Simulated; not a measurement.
# GaN: response to strain

Aim: deform GaN (equal xx and yy strain of -1 %) and compute stress, forces and field gradients with LAPW, PAW and all-electron datasets made for the crystal.

Program: an electronic-structure code. Level of theory: DFT PBEsol, scalar-relativistic. These are calculated values, not measurements.

### Step 1. Starting point

The structure is cubic, space group Fm-3m (No. 225). Conventional cell: a = 3.985 Å, b = 3.985 Å, c = 3.985 Å, α = 90.00°, β = 90.00°, γ = 90.00°. Ga (site symmetry m-3m) is surrounded by 6 N at 1.99 Å. N (site symmetry m-3m) is surrounded by 6 Ga at 1.99 Å.

As a file:

```
Ga N
1.0
     0.00000    1.99250    1.99250
     1.99250    0.00000    1.99250
     1.99250    1.99250    0.00000
Ga N
1 1
Direct
  0.50000 0.50000 0.50000
  0.00000 0.00000 0.00000
```

Atoms are numbered in the order of the input: Ga1, N2.

### Step 2. After the deformation

Space group Fm-3m before, I4/mmm after.

### Step 3. LAPW, all electrons

File input.yaml:

```yaml
crystal:
  lattice:
    - [0.0, 1.972575, 1.9925]
    - [1.972575, 0.0, 1.9925]
    - [1.972575, 1.972575, 0.0]
  atoms:
    - { symbol: Ga, position: [0.5, 0.5, 0.5] }
    - { symbol: "N", position: [0.0, 0.0, 0.0] }
kpoints:
  mp_grid: { grid: [10, 10, 10] }
  band_path:
    path:
      - [0.0, 0.0, 0.0]
      - [0.0, 0.5, 0.5]
      - [0.25, 0.75, 0.5]
      - [0.0, 0.5, 0.0]
      - [0.0, 0.0, 0.0]
      - [0.5, 0.5, 0.0]
      - [0.3725125, 0.6274875, 0.0]
      - [-0.3725125, 0.3725125, 0.0]
      - [0.0, 0.0, 0.0]
    npoints: 5
scf:
  occupations: { method: fermi_dirac, width: 0.02 }
hamiltonian:
  xc: pbesol
  pseudopotentials: { kind: all_electron, lapw: { basis_error: 0.00025 } }
output:
  forces: true
  stress: true
  eigenvalues: true
```

Run with:

```sh
> dft run input.yaml --threads 1 --pin off --max-ram 3072MiB --backend cpu --events-out ev --progress --plain --runs-dir out
```

Output, shortened:

```text
LAPW: plane waves up to 11.207 Å⁻¹, error target 2.5e-4 eV per atom; small_component_spin mean_spin; N in spheres of 0.871 Å, 7 of its electrons in bands, Dirac shells []; Ga in spheres of 1.102 Å, 21 of its electrons in bands, Dirac shells []
[...]
Pseudopotentials: kind: all_electron
Pseudopotential: Ga, LAPW, valence charge 21, Koelling and Harmon's equation, gaussian nucleus
Pseudopotential: N, LAPW, valence charge 7, Koelling and Harmon's equation, gaussian nucleus
Functional definition: PBEsol
[...]
Crystal: 2 atoms, lattice volume = 15.506 Å³
Basis set: ecut = 478.482778826505 eV, 339 PW (Γ), FFT grids on a1−a2, a2, a3, exchange–correlation at level 2
Bands: 18, of which v1, the nominal top of the filled ones, is band 14 counted from 1 (13 counted from 0)
Symmetry: 16 space group operations
Space group: I4/mmm (ITA 139), of the structure as read, at distance tolerance 2.5e-5 Å
k-points: 102 of 1000
[...]
SCF iter   1: F=—  HF=-54346.381594 eV  |F-HF|=—  |Δ(HF+E_count)|=         —  Δρ=1.61e-1  dr2=4.08e0  ethr=1.46e-2  ⟨swp⟩=2.0  Hψ=11891  notcnv=0
[...]
the basis was enlarged: its passes take 217.3 KiB over the memory plan, 1 of 1 planned eigensolver slots
[...]
SCF iter   7: F=-54344.378478 eV  HF=-54344.378478 eV  |F-HF|=9.97e-10  |Δ(HF+E_count)|=   5.73e-7  Δρ=6.38e-6  dr2=3.08e-9  ethr=2.38e-9  ⟨swp⟩=2.7  Hψ=5192  notcnv=0
[...]
NSCF: frozen V_eff on 41 k-points
SCF converged after 7 iterations
Free energy (F): -54344.378478 eV
[...]
E sigma→0 (E₀):  -54344.378478 eV
Fermi energy:    20.429183 eV
[...]
--- Forces (eV/Å), atoms counted from 1 ---
  atom   1  Ga    -0.00000000     0.00000000     0.00000000
  atom   2  N      0.00000000    -0.00000000    -0.00000000
[...]
--- Stress (GPa, compression-positive) ---
       70.592149       0.000000       0.000000
        0.000000      70.592149       0.000000
        0.000000       0.000000      65.028238
  P = ⅓ Tr σ = 68.7375 GPa (687.375 kbar)
--- Band table (eV; the first three rows and the last of 102) ---
  k-point 0: bands = ["-353.8287", "-122.8486", "-73.7792", "-73.7694", "-73.7694", "-0.0064", "5.3464", "5.3608", "5.3608", "5.5079", "5.5244", "18.6750", "18.6750", "18.7674", "24.2196", "35.0793", "35.1588", "35.1588"]
[...]
```

Wall time 8 s (1 thread of AMD EPYC 9R45 (Zen 5), shared host); peak memory 0.47 GiB.

Read from it: pressure 68.74 GPa; gap 1.81 eV.

### Step 4. PAW on the default files

File input.yaml:

```yaml
crystal:
  lattice:
    - [0.0, 1.972575, 1.9925]
    - [1.972575, 0.0, 1.9925]
    - [1.972575, 1.972575, 0.0]
  atoms:
    - { symbol: Ga, position: [0.5, 0.5, 0.5] }
    - { symbol: "N", position: [0.0, 0.0, 0.0] }
kpoints:
  mp_grid: { grid: [10, 10, 10] }
scf:
  occupations: { method: fermi_dirac, width: 0.02 }
hamiltonian:
  xc: pbesol
  pseudopotentials: { kind: paw }
output:
  forces: true
  stress: true
  eigenvalues: true
  efg: { contact_densities: true }
  write_density: true
  write_potential: true
  elf: true
  volumetric_format: npy
```

Run with:

```sh
> dft run input.yaml --threads 1 --pin off --max-ram 3072MiB --backend cpu --events-out ev --progress --plain --runs-dir out
```

Output:

```text
Engine: dft
Pseudopotentials: kind: paw
Pseudopotential: Ga, paw, valence charge 13, recommended cutoff 420 eV (normal)
Pseudopotential: N, paw, valence charge 5, recommended cutoff 420 eV (normal)
[... 1 set-up line as earlier in the session ...]
  exchange = pbesol_x
  correlation = pbesol_c
Crystal: 2 atoms, lattice volume = 15.506 Å³
Basis set: ecut = 420 eV, 315 PW (Γ), exchange–correlation on 40×40×40 points (8 copies of the dense FFT grid, shifted against one another)
Bands: 13, of which v1, the nominal top of the filled ones, is band 9 counted from 1 (8 counted from 0)
[... 2 set-up lines as earlier in the session ...]
k-points: 102 of 1000
Non-local potential: Ga, projectors of the file, l = 0: 2, l = 1: 2, l = 2: 3, l = 3: 1
Non-local potential: N, projectors of the file, l = 0: 2, l = 1: 2, l = 2: 1
PAW form: soft (Blöchl's): semilocal exchange-correlation on the pseudo side does not see the compensation charge
PAW frozen core: Ga, regenerated for the run's functional, and the local potential with it (the file was generated under x = pbe(κ = 0.804, μ = 0.2195149727645171), c = pbe(β = 0.06672455060314922))
PAW frozen core: N, regenerated for the run's functional, and the local potential with it (the file was generated under x = pbe(κ = 0.804, μ = 0.2195149727645171), c = pbe(β = 0.06672455060314922))
PAW one-centre angular grid: Ga, 590 points (default); XC on 64 Gauss nodes
PAW one-centre angular grid: N, 110 points (default); XC on 64 Gauss nodes
Initial density: superposition of atomic densities (neutral atoms: chi_scale 0, normalization atom), corrected by the library's trained network
Initial wavefunctions: pseudopotential atomic-orbital guess
Functional: x = pbesol(κ = 0.804, μ = 0.12345679012345678), c = pbesol(β = 0.046)
SCF iter   1: F=—  HF=-4121.412255 eV  |F-HF|=—  |Δ(HF+E_count)|=         —  Δρ=1.66e-2  dr2=3.40e-2  ethr=1.77e-3  ⟨swp⟩=4.8  Hψ=6914  notcnv=0
preconditioner: auto → none  [insulator: Δε(μ)=1.641 eV  Ē_g=21.148 eV  σ=0.020 eV  W_gap=1.00  n_scr=8 (ndim 8)  ℏωp=40.0 eV  f_vac=0.000  D(μ)=0.00/eV (n_scr^D=0)  ε∞_Penn≈4.6]
SCF iter   2: F=—  HF=-4121.400901 eV  |F-HF|=—  |Δ(HF+E_count)|=   1.14e-2  Δρ=3.79e-3  dr2=1.58e-3  ethr=1.89e-4  ⟨swp⟩=2.4  Hψ=3033  notcnv=0
SCF iter   3: F=—  HF=-4121.400405 eV  |F-HF|=—  |Δ(HF+E_count)|=   4.96e-4  Δρ=9.23e-4  dr2=6.20e-5  ethr=8.77e-6  ⟨swp⟩=2.0  Hψ=2143  notcnv=0
SCF iter   4: F=—  HF=-4121.400401 eV  |F-HF|=—  |Δ(HF+E_count)|=   3.94e-6  Δρ=4.36e-4  dr2=1.31e-5  ethr=3.45e-7  ⟨swp⟩=2.4  Hψ=2181  notcnv=0
iter 5 did not close the SCF: its close was put off for the readings that it lacked (scf_convergence_deferred on its scf_iter line)
SCF iter   5: F=-4121.400400 eV  HF=-4121.400400 eV  |F-HF|=3.15e-8  |Δ(HF+E_count)|=   6.36e-7  Δρ=4.10e-5  dr2=6.40e-8  ethr=7.25e-8  ⟨swp⟩=2.0  Hψ=2167  notcnv=0
SCF iter   6: F=-4121.400400 eV  HF=-4121.400400 eV  |F-HF|=2.22e-9  |Δ(HF+E_count)|=   4.66e-8  Δρ=3.67e-6  dr2=1.10e-9  ethr=3.55e-10  ⟨swp⟩=5.2  Hψ=7345  notcnv=0
the search or the solves at the SCF's close seem to have found levels that the self-consistency loop had missed (the run counts 1). By its estimate they hold under 1e-12 electrons; where the run keeps them, the occupations were computed again with them
SCF 1 converged in 6 iterations: F = -4121.400400 eV  dr2 = 1.10e-9
SCF converged after 6 iterations
Free energy (F): -4121.400400 eV
Harris-Foulkes:  -4121.400400 eV  (|F-HF|=2.22e-9)
Internal energy: -4121.400400 eV  (E = F + TS)
E sigma→0 (E₀):  -4121.400400 eV
Fermi energy:    17.830621 eV
--- Per-component energies (eV) ---
  E_band       = 107.498068
  E_kinetic    = 258.141560
  E_local      = -1498.984786  (includes V_loc(G=0)·N_el)
  E_nonlocal   = 480.077294
  E_hartree    = 725.160046
  E_xc         = -131.231912
  E_vxc        = -138.666322  (∫ρ·V_xc dr)
  E_paw        = -2080.004480  (= ΣΔE_a)
  E_vpaw       = -443.388182  (= ΣTr[D̂ρ^β])
  E_aug_tail   = 0.000041  (compensation charges beyond the density's cutoff)
  E_ewald      = -1875.449240
  E_core_change = 0.891077  (= ΣΔE_core)
  E_smearing   = -0.000000  (= −TS)
  E_closure    = 0.000000  (closes the sum)
  Σ components = -4121.400400   (vs F -4121.400400, Δ=0.00e0)
--- Forces (eV/Å), atoms counted from 1 ---
  atom   1  Ga     0.00000000     0.00000000    -0.00000000
  atom   2  N     -0.00000000     0.00000000    -0.00000000
  max |Σ_I F_I| component: 1.10e-29 eV/Å
--- Stress (GPa, compression-positive) ---
       70.478541       0.000000       0.000000
        0.000000      70.478541       0.000000
        0.000000       0.000000      64.913301
  P = ⅓ Tr σ = 68.6235 GPa (686.235 kbar)
--- PAW observables at the nuclei: V_zz in 10²¹ V/m², potentials from the cell's mean, atoms counted from 1 ---
  atom   1  Ga V_zz =    +1.073218   η = 0.0000   by run symmetry: allowed
            electrostatic potential = -4142.191188 V   contact ρ = 187020.141386 e/Å³
  atom   2  N  V_zz =    -0.018305   η = 0.0000   by run symmetry: allowed
            electrostatic potential = -526.133546 V   contact ρ = 1403.591038 e/Å³
--- Band table (eV; the first three rows and the last of 102) ---
  k-point 0: bands = ["-2.6061", "2.7656", "2.7794", "2.7794", "2.9273", "2.9446", "16.0720", "16.0720", "16.1637", "21.5940", "32.4921", "32.5706", "32.5706"]
  k-point 1: bands = ["-2.3693", "2.7543", "2.7851", "2.7942", "2.9040", "2.9172", "15.0451", "16.1275", "16.1787", "22.3516", "29.9882", "32.1597", "32.3145"]
  k-point 2: bands = ["-1.6782", "2.6996", "2.7282", "2.7406", "2.9375", "2.9399", "12.8622", "16.2832", "16.3008", "23.3777", "28.1671", "30.4572", "30.7255"]
  k-point 101: bands = ["-0.0424", "2.4358", "3.1214", "3.2493", "3.2493", "6.3323", "7.9870", "13.0442", "13.0442", "18.8604", "24.8626", "30.7324", "34.0863"]
```

Run time: 1.6 s. Hardware: 1 thread of AMD EPYC 9R45 (Zen 5), shared host; peak memory 0.39 GiB.

Read from it: pressure 68.62 GPa; gap on the k mesh 1.80 eV; Vzz Ga1 1.07 (η = 0.00), N2 -0.02 (η = 0.00) (10²¹ V/m²).

The fields are shown in the conventional cell of this run's space group, carried over from its grid by interpolation.

Density in a lattice plane of the grid's cell (edges 2.79 and 3.98 Å, at 0.000 of the third edge), which holds Ga and N.

Ten even steps from '0' (0.13 e/Å³) to '9' (48.03 e/Å³):
```
0000000000000000
0000000000000000
0000000000000000
0000000000000000
0000000000000000
0000000000000000
0000000000000000
1100000000000001
7420000000000024
9731000000000137
7420000000000024
1100000000000001
0000000000000000
0000000000000000
0000000000000000
0000000000000000
0000000000000000
0000000000000000
0000000000000000
0000000000000000
```
Columns run along the first of these edges and rows up along the second, over one cell in 16 and 20 even steps from the bottom left corner. Atoms in the plane (fractional): Ga at (0.00, 0.50), N at (0.00, 0.00).

ELF in the same plane.

Ten even steps from ' ' (0.01) to '@' (0.81):
```
::==##@@@@##++::..::++##@@@@##==
##%%@@@@%%**==::..::==**%%@@@@%%
@@@@@@@@##++::......::++##@@@@@@
@@%%%%**++--..      ..--++**%%%%
======--::....      ....::--====
::::::::......      ......::::::
......::::..............::::....
      ..::..............::..    
      ....::..........::....    
--      ..::..........::..      
      ....::..........::....    
      ..::..............::..    
......::::..............::::....
::::::::......      ......::::::
======--::....      ....::--====
@@%%%%**++--..      ..--++**%%%%
@@@@@@@@##++::......::++##@@@@@@
##%%@@@@%%**==::..::==**%%@@@@%%
::==##@@@@##++::..::++##@@@@##==
  ..**%%@@%%++::..::++%%@@%%**..
```
Columns run along the first of these edges and rows up along the second, over one cell in 16 and 20 even steps from the bottom left corner. Atoms in the plane (fractional): Ga at (0.00, 0.50), N at (0.00, 0.00).

Both are smooth fields of the valence electrons: close to the nuclei they are not physical.

The highest ELF values outside the cores: 0.81 in the shell around N, 0.6 Å from N.

### Step 5. Datasets made for this crystal

input.yaml, as its differences from that of step 4:

```diff
@@ -14,3 +14,3 @@
   xc: pbesol
-  pseudopotentials: { kind: paw }
+  pseudopotentials: { kind: all_electron, datasets: crystal }
 output:
@@ -20,5 +20 @@
   efg: { contact_densities: true }
-  write_density: true
-  write_potential: true
-  elf: true
-  volumetric_format: npy
```

Run with:

```sh
> dft run input.yaml --threads 1 --pin off --max-ram 3072MiB --backend cpu --events-out ev --progress --plain --runs-dir out
```

Output, shortened:

```text
[...]
[... 1 set-up line as earlier in the session ...]
Pseudopotential: Ga, paw, valence charge 21, recommended cutoff 480 eV (normal), Koelling and Harmon's equation, gaussian nucleus
Pseudopotential: N, paw, valence charge 5, recommended cutoff 480 eV (normal), Koelling and Harmon's equation, gaussian nucleus
[... 1 set-up line as earlier in the session ...]
[...]
Crystal: 2 atoms, lattice volume = 15.506 Å³
Basis set: ecut = 480 eV, 339 PW (Γ), exchange–correlation on 48×48×40 points (8 copies of the dense FFT grid, shifted against one another)
Bands: 13, of which v1, the nominal top of the filled ones, is band 9 counted from 1 (8 counted from 0)
[... 2 set-up lines as earlier in the session ...]
k-points: 102 of 1000
[...]
  atom   1  Ga     0.00000000     0.00000000     0.00000000
  atom   2  N     -0.00000000    -0.00000000     0.00000000
[...]
--- Stress (GPa, compression-positive) ---
       70.592509       0.000000       0.000000
        0.000000      70.592509       0.000000
        0.000000       0.000000      65.029138
  P = ⅓ Tr σ = 68.7381 GPa (687.381 kbar)
  It holds what live shells' own plane waves past their cutoff add
--- PAW observables at the nuclei: V_zz in 10²¹ V/m², potentials from the cell's mean, atoms counted from 1 ---
  atom   1  Ga V_zz =    +1.075915   η = 0.0000   by run symmetry: allowed
            electrostatic potential = -4140.275173 V   contact ρ = 187088.032826 e/Å³
  atom   2  N  V_zz =    -0.022147   η = 0.0000   by run symmetry: allowed
            electrostatic potential = -525.312296 V   contact ρ = 1403.828908 e/Å³
--- Band table (eV; the first three rows and the last of 102) ---
  k-point 0: bands = ["-0.0064", "5.3464", "5.3608", "5.3608", "5.5080", "5.5243", "18.6750", "18.6750", "18.7673", "24.2196", "35.0793"]
[...]
```

Run time: 5.6 s. Hardware: 1 thread of AMD EPYC 9R45 (Zen 5), shared host; peak memory 0.58 GiB.

Result: pressure 68.74 GPa; gap on the k mesh 1.81 eV; Vzz Ga1 1.08 (η = 0.00), N2 -0.02 (η = 0.00) (10²¹ V/m²).

### Step 6. Side by side

Stress (GPa, compression positive):

```
          method     xx     yy     zz    yz    xz    xy
            LAPW  70.59  70.59  65.03  0.00  0.00  0.00
             PAW  70.48  70.48  64.91  0.00  0.00  0.00
crystal datasets  70.59  70.59  65.03  0.00  0.00  0.00
```

| method | pressure (GPa) | gap on the k mesh (eV) | Vzz Ga1 (10²¹ V/m²) | Vzz N2 (10²¹ V/m²) | SCF cycles, all passes |
| --- | --- | --- | --- | --- | --- |
| LAPW | 68.74 | 1.81 | – | – | 7 |
| PAW | 68.62 | 1.80 | 1.07 | -0.02 | 6 |
| crystal datasets | 68.74 | 1.81 | 1.08 | -0.02 | 8 |

### Step 7. Results

| quantity | value |
| --- | --- |
| pressure | LAPW 68.74, PAW 68.62, crystal datasets 68.74 GPa |
| largest shear or deviatoric stress (LAPW) | 3.71 GPa |

The largest part of the stress beyond the pressure is 3.71 GPa in size, in the zz component; the atoms are carried along and not relaxed. No run of the undeformed cell stands beside it, so the pressure holds what the given cell had before the change. PAW: stress within 0.11 GPa of LAPW. Crystal datasets: stress within 0.01 GPa of LAPW.
